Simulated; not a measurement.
**The cobalt atom (quartet): the correlation ladder, def2-SVP**

Aim: climb from Hartree-Fock through coupled cluster and multireference methods for the cobalt atom (quartet) at one geometry and basis, and see what each rung misses.

Program: an electronic-structure code, Gaussian basis. Level of theory: def2-SVP, core rule «outside noble gas», up to 9 orbitals frozen. These are calculated values, not measurements.

Plan: UHF; CCSD(T) on ROHF; CCSD(T) on UHF; CISD; CCSDT(Q) on ROHF; CCSDT(Q) on UHF; CISDTQ; CASSCF and MRCISD+Q, 9 electrons in 6 orbitals; CASSCF and MRCISD+Q(relaxed), 9 electrons in 6 orbitals; CASSCF and NEVPT4(SD), 9 electrons in 6 orbitals; CASSCF and NEVPT2, 9 electrons in 6 orbitals.

### 1 The atom

A free atom, in its lowest state of this spin that the program finds.

1 atom, charge 0, spin multiplicity 4.

In the tables R marks a restricted open-shell determinant and U an unrestricted one; 'valence' is the active space of 9 electrons in 6 orbitals; energies count from the table's Hartree-Fock row.

### 2 UHF

in.yaml

```yaml
crystal:
  periodic: [false, false, false]
  atoms:
    - {symbol: Co, position_ang: [0.000000, 0.000000, 0.000000]}
basis:
  gaussian: {orbitals: def2-SVP}
magnetization: {spin_polarized: true, initial_magnetization: 3}
hamiltonian: {xc: hf}
output: {orbitals: {seedname: orbitals}}
```

Run with:

```
dft run in.yaml --threads 1 --pin off --events-out ev --progress --plain --max-ram 2393MiB
```

What it wrote:

```text
Functional definition: HF
  name "HF"
  cite "Fock, Z. Phys. 61, 126 (1930) doi:10.1007/BF01340294"
  parent pbe
  exchange = exact_x
  correlation = 0
237 factors; integrals over basis functions are off by at most 1.3e-4 eV
mean field evaluation 1: about -37579.7304 eV, gradient 2.7e1 eV
mean field evaluation 2: about -37579.7413 eV, gradient 2.7e1 eV
mean field evaluation 4: about -37581.9148 eV, gradient 1.7e0 eV
mean field evaluation 8: about -37581.9654 eV, gradient 5.5e-2 eV
mean field evaluation 16: about -37582.0673 eV, gradient 1.0e0 eV
mean field evaluation 32: about -37578.1976 eV, gradient 5.8e0 eV
mean field evaluation 64: about -37579.7576 eV, gradient 1.9e1 eV
mean field evaluation 96: about -37582.3048 eV, gradient 4.3e-1 eV
mean field evaluation 128: about -37578.8209 eV, gradient 1.4e1 eV
mean field evaluation 160: about -37578.9907 eV, gradient 1.8e0 eV
mean field evaluation 192: about -37578.9839 eV, gradient 1.3e1 eV
mean field evaluation 224: about -37584.5655 eV, gradient 8.8e-1 eV
mean field evaluation 256: about -37578.9494 eV, gradient 2.9e1 eV
mean field evaluation 288: about -37580.8651 eV, gradient 2.0e1 eV
mean field evaluation 320: about -37579.3706 eV, gradient 1.3e0 eV
mean field evaluation 352: about -37584.3462 eV, gradient 1.7e0 eV
mean field evaluation 384: about -37583.9874 eV, gradient 1.8e0 eV
mean field evaluation 416: about -37583.6923 eV, gradient 2.2e0 eV
mean field evaluation 448: about -37581.9655 eV, gradient 7.6e-4 eV
mean field -37584.66691444 eV, -1381.2110333035 hartree, gradient 1.1e-5 eV, S^2 3.758740; 6 other end points of the search recorded, 0 dependent functions left out
reference -37584.66691444 eV, -1381.2110333035 hartree; 15, 12 occupied and 16, 19 virtual orbitals, 237 factors
Total energy: -37584.66691444 eV, -1381.2110333035 hartree
```

Wall time 1.8 s (1 thread of Intel Xeon Platinum 8259CL at 2.50GHz, shared host).

From the report: ⟨S²⟩ of the determinant 3.759 (pure quartet: 3.75).

### 3 CCSD(T) on ROHF

in.yaml

```yaml
crystal:
  periodic: [false, false, false]
  atoms:
    - {symbol: Co, position_ang: [0.000000, 0.000000, 0.000000]}
basis:
  gaussian: {orbitals: def2-SVP}
magnetization: {spin_polarized: false, initial_magnetization: 3}
correlation: {method: ccsd_t, electrons: outside_noble_gas}
```

Launched as before.

What it wrote (excerpt; [...] marks lines left out):

```text
Functional definition: HF
  name "HF"
  cite "Fock, Z. Phys. 61, 126 (1930) doi:10.1007/BF01340294"
  parent pbe
[...]
237 factors; integrals over basis functions are off by at most 1.3e-4 eV
[...]
mean field -37584.50951237 eV, -1381.2052488842 hartree, gradient 1.4e-6 eV, S^2 3.750000; 15 other end points of the search recorded, 0 dependent functions left out
[...]
determinant -37584.50951237 eV, -1381.2052488842 hartree, with singles and doubles -37588.74841621 eV, -1381.3610257269 hartree
determinant -37584.07160559 eV, -1381.1891561066 hartree, with singles and doubles -37588.52605001 eV, -1381.3528539198 hartree
determinant -37582.76957535 eV, -1381.1413073779 hartree, with singles and doubles -37587.50951298 eV, -1381.3154968730 hartree
determinant -37582.27184397 eV, -1381.1230160870 hartree, with singles and doubles -37587.17192870 eV, -1381.3030908796 hartree
determinant -37581.86948303 eV, -1381.1082295953 hartree, with singles and doubles -37586.92835697 eV, -1381.2941397835 hartree
determinant -37584.50951237 eV, -1381.2052488842 hartree, with singles and doubles -37588.74807974 eV, -1381.3610133620 hartree
determinant -37584.07160559 eV, -1381.1891561066 hartree, with singles and doubles -37588.53553864 eV, -1381.3532026205 hartree
[...]
9 core orbitals not correlated: weight in the atoms' cores, before any rotation towards them, 1.000 or more for the frozen orbitals, at most 0.000 for the correlated occupied ones
reference -37584.50951237 eV, -1381.2052488842 hartree; 6, 3 occupied and 16, 19 virtual orbitals, 237 factors
second order -3.86218304 eV of doubles, -0.02287493 eV of singles
cycle   1  -4.23857044 eV  change   -3.1e-6 eV  update   3.3e-6
perturbative correction -0.10530795 eV, -0.0038699956 hartree
Total energy: -37588.85339076 eV, -1381.3648834704 hartree
```

Run time: 7 s. Hardware: 1 thread of Intel Xeon Platinum 8259CL at 2.50GHz, shared host.

From the report: correlation -4.3439 eV; T1 0.018; largest double amplitude 0.13.

### 4 CCSD(T) on UHF

in.yaml

```yaml
crystal:
  periodic: [false, false, false]
  atoms:
    - {symbol: Co, position_ang: [0.000000, 0.000000, 0.000000]}
basis:
  gaussian: {orbitals: def2-SVP}
magnetization: {spin_polarized: true, initial_magnetization: 3}
correlation: {method: ccsd_t, electrons: outside_noble_gas}
```

Same command.

What it wrote (excerpt; [...] marks lines left out):

```text
Functional definition: HF
  name "HF"
  cite "Fock, Z. Phys. 61, 126 (1930) doi:10.1007/BF01340294"
  parent pbe
[...]
237 factors; integrals over basis functions are off by at most 1.3e-4 eV
[...]
mean field -37584.66691444 eV, -1381.2110333035 hartree, gradient 1.2e-6 eV, S^2 3.758740; 14 other end points of the search recorded, 0 dependent functions left out
determinant -37584.66691444 eV, -1381.2110333035 hartree, with singles and doubles -37588.85218395 eV, -1381.3648391211 hartree
determinant -37584.21297270 eV, -1381.1943512521 hartree, with singles and doubles -37588.60472941 eV, -1381.3557453343 hartree
determinant -37582.86911415 eV, -1381.1449653614 hartree, with singles and doubles -37587.54752444 eV, -1381.3168937683 hartree
determinant -37582.38108200 eV, -1381.1270305106 hartree, with singles and doubles -37587.26364213 eV, -1381.3064612859 hartree
determinant -37581.96545386 eV, -1381.1117564583 hartree, with singles and doubles -37587.00168455 eV, -1381.2968345225 hartree
determinant -37584.66691444 eV, -1381.2110333035 hartree, with singles and doubles -37588.85179863 eV, -1381.3648249609 hartree
determinant -37584.21297270 eV, -1381.1943512521 hartree, with singles and doubles -37588.61139535 eV, -1381.3559903034 hartree
9 core orbitals not correlated: weight in the atoms' cores, before any rotation towards them, 1.000 or more for the frozen orbitals, at most 0.000 for the correlated occupied ones
reference -37584.66691444 eV, -1381.2110333035 hartree; 6, 3 occupied and 16, 19 virtual orbitals, 237 factors
second order -3.84529848 eV of doubles, -0.00000000 eV of singles
cycle   1  -4.18488361 eV  change    5.8e-7 eV  update   6.6e-7
perturbative correction -0.10430710 eV, -0.0038332152 hartree
Total energy: -37588.95610515 eV, -1381.3686581548 hartree
```

Wall time 6 s (1 thread of Intel Xeon Platinum 8259CL at 2.50GHz, shared host).

From the report: ⟨S²⟩ of the determinant 3.759 (pure quartet: 3.75); correlation -4.2892 eV; T1 0.014; largest double amplitude 0.13.

### 5 CISD

in.yaml

```yaml
crystal:
  periodic: [false, false, false]
  atoms:
    - {symbol: Co, position_ang: [0.000000, 0.000000, 0.000000]}
basis:
  gaussian: {orbitals: def2-SVP}
magnetization: {spin_polarized: false, initial_magnetization: 3}
correlation: {active_space: {ras: {orbitals: [3, 3, 16], electrons: 9, max_holes: 2, max_particles: 2}, fixed_orbitals: true}}
```

Launched as before.

What it wrote (excerpt; [...] marks lines left out):

```text
Functional definition: HF
  name "HF"
  cite "Fock, Z. Phys. 61, 126 (1930) doi:10.1007/BF01340294"
  parent pbe
[...]
237 factors; integrals over basis functions are off by at most 1.3e-4 eV
[...]
mean field -37584.50951237 eV, -1381.2052488842 hartree, gradient 1.8e-6 eV, S^2 3.750000; 14 other end points of the search recorded, 0 dependent functions left out
reference -37584.50951237 eV, -1381.2052488842 hartree; 15, 12 occupied and 16, 19 virtual orbitals, 237 factors
state -37588.53658451 eV, -1381.3532410555 hartree
Total energy: -37588.53658451 eV, -1381.3532410555 hartree
```

It took 4.1 s on 1 thread of Intel Xeon Platinum 8259CL at 2.50GHz, shared host.

From the report: 3,976 determinants.

### 6 CCSDT(Q) on ROHF

in.yaml

```yaml
crystal:
  periodic: [false, false, false]
  atoms:
    - {symbol: Co, position_ang: [0.000000, 0.000000, 0.000000]}
basis:
  gaussian: {orbitals: def2-SVP}
magnetization: {spin_polarized: false, initial_magnetization: 3}
correlation: {method: ccsdt_q, electrons: outside_noble_gas}
```

Launched as before.

What it wrote (excerpt; [...] marks lines left out):

```text
Functional definition: HF
  name "HF"
  cite "Fock, Z. Phys. 61, 126 (1930) doi:10.1007/BF01340294"
  parent pbe
[...]
327 factors; integrals over basis functions are off by at most 3.3e-8 eV
[...]
mean field -37584.50951347 eV, -1381.2052489246 hartree, gradient 2.0e-6 eV, S^2 3.750000; 16 other end points of the search recorded, 0 dependent functions left out
[...]
determinant -37584.50951347 eV, -1381.2052489246 hartree, with singles and doubles -37588.74843579 eV, -1381.3610264466 hartree
determinant -37584.07160664 eV, -1381.1891561454 hartree, with singles and doubles -37588.52606632 eV, -1381.3528545193 hartree
determinant -37582.76957622 eV, -1381.1413074100 hartree, with singles and doubles -37587.50952251 eV, -1381.3154972231 hartree
determinant -37582.27184648 eV, -1381.1230161792 hartree, with singles and doubles -37587.17194516 eV, -1381.3030914846 hartree
determinant -37581.86948532 eV, -1381.1082296796 hartree, with singles and doubles -37586.92837321 eV, -1381.2941403804 hartree
determinant -37584.50951347 eV, -1381.2052489246 hartree, with singles and doubles -37588.74809906 eV, -1381.3610140719 hartree
determinant -37584.07160664 eV, -1381.1891561454 hartree, with singles and doubles -37588.53555764 eV, -1381.3532033187 hartree
[...]
9 core orbitals not correlated: weight in the atoms' cores, before any rotation towards them, 1.000 or more for the frozen orbitals, at most 0.000 for the correlated occupied ones
reference -37584.50951347 eV, -1381.2052489246 hartree; 6, 3 occupied and 16, 19 virtual orbitals, 327 factors
second order -3.86220300 eV of doubles, -0.02287506 eV of singles
cycle   1  -4.05248450 eV  change   -1.7e-1 eV  update   7.0e-2
[...]
cycle  23  -4.35096578 eV  change   -1.9e-8 eV  update   8.5e-7
perturbative correction 0.00706919 eV, 0.0002597878 hartree
Total energy: -37588.85341006 eV, -1381.3648841799 hartree
```

It took 11 s on 1 thread of Intel Xeon Platinum 8259CL at 2.50GHz, shared host.

From the report: correlation -4.3439 eV; T1 0.018; largest double amplitude 0.13.

### 7 CCSDT(Q) on UHF

in.yaml

```yaml
crystal:
  periodic: [false, false, false]
  atoms:
    - {symbol: Co, position_ang: [0.000000, 0.000000, 0.000000]}
basis:
  gaussian: {orbitals: def2-SVP}
magnetization: {spin_polarized: true, initial_magnetization: 3}
correlation: {method: ccsdt_q, electrons: outside_noble_gas}
```

The command is unchanged.

What it wrote (excerpt; [...] marks lines left out):

```text
Functional definition: HF
  name "HF"
  cite "Fock, Z. Phys. 61, 126 (1930) doi:10.1007/BF01340294"
  parent pbe
[...]
327 factors; integrals over basis functions are off by at most 3.3e-8 eV
[...]
mean field -37584.66691630 eV, -1381.2110333717 hartree, gradient 3.0e-6 eV, S^2 3.758740; 14 other end points of the search recorded, 0 dependent functions left out
determinant -37584.66691630 eV, -1381.2110333717 hartree, with singles and doubles -37588.85220293 eV, -1381.3648398184 hartree
determinant -37584.21297448 eV, -1381.1943513177 hartree, with singles and doubles -37588.60474980 eV, -1381.3557460838 hartree
determinant -37582.86911570 eV, -1381.1449654182 hartree, with singles and doubles -37587.54754054 eV, -1381.3168943601 hartree
determinant -37582.38108467 eV, -1381.1270306088 hartree, with singles and doubles -37587.26365907 eV, -1381.3064619085 hartree
determinant -37581.96545622 eV, -1381.1117565450 hartree, with singles and doubles -37587.00170200 eV, -1381.2968351636 hartree
determinant -37584.66691630 eV, -1381.2110333717 hartree, with singles and doubles -37588.85181814 eV, -1381.3648256778 hartree
determinant -37584.21297448 eV, -1381.1943513177 hartree, with singles and doubles -37588.61141347 eV, -1381.3559909690 hartree
9 core orbitals not correlated: weight in the atoms' cores, before any rotation towards them, 1.000 or more for the frozen orbitals, at most 0.000 for the correlated occupied ones
reference -37584.66691630 eV, -1381.2110333717 hartree; 6, 3 occupied and 16, 19 virtual orbitals, 327 factors
second order -3.84531839 eV of doubles, -0.00000000 eV of singles
cycle   1  -4.00212668 eV  change   -1.6e-1 eV  update   6.9e-2
[...]
cycle  22  -4.29651328 eV  change   2.3e-10 eV  update   8.4e-7
perturbative correction 0.00681918 eV, 0.0002506004 hartree
Total energy: -37588.95661040 eV, -1381.3686767222 hartree
```

Wall time 9.5 s (1 thread of Intel Xeon Platinum 8259CL at 2.50GHz, shared host).

From the report: ⟨S²⟩ of the determinant 3.759 (pure quartet: 3.75); correlation -4.2897 eV; T1 0.015; largest double amplitude 0.13.

(Part 1 of 2 ends here.)
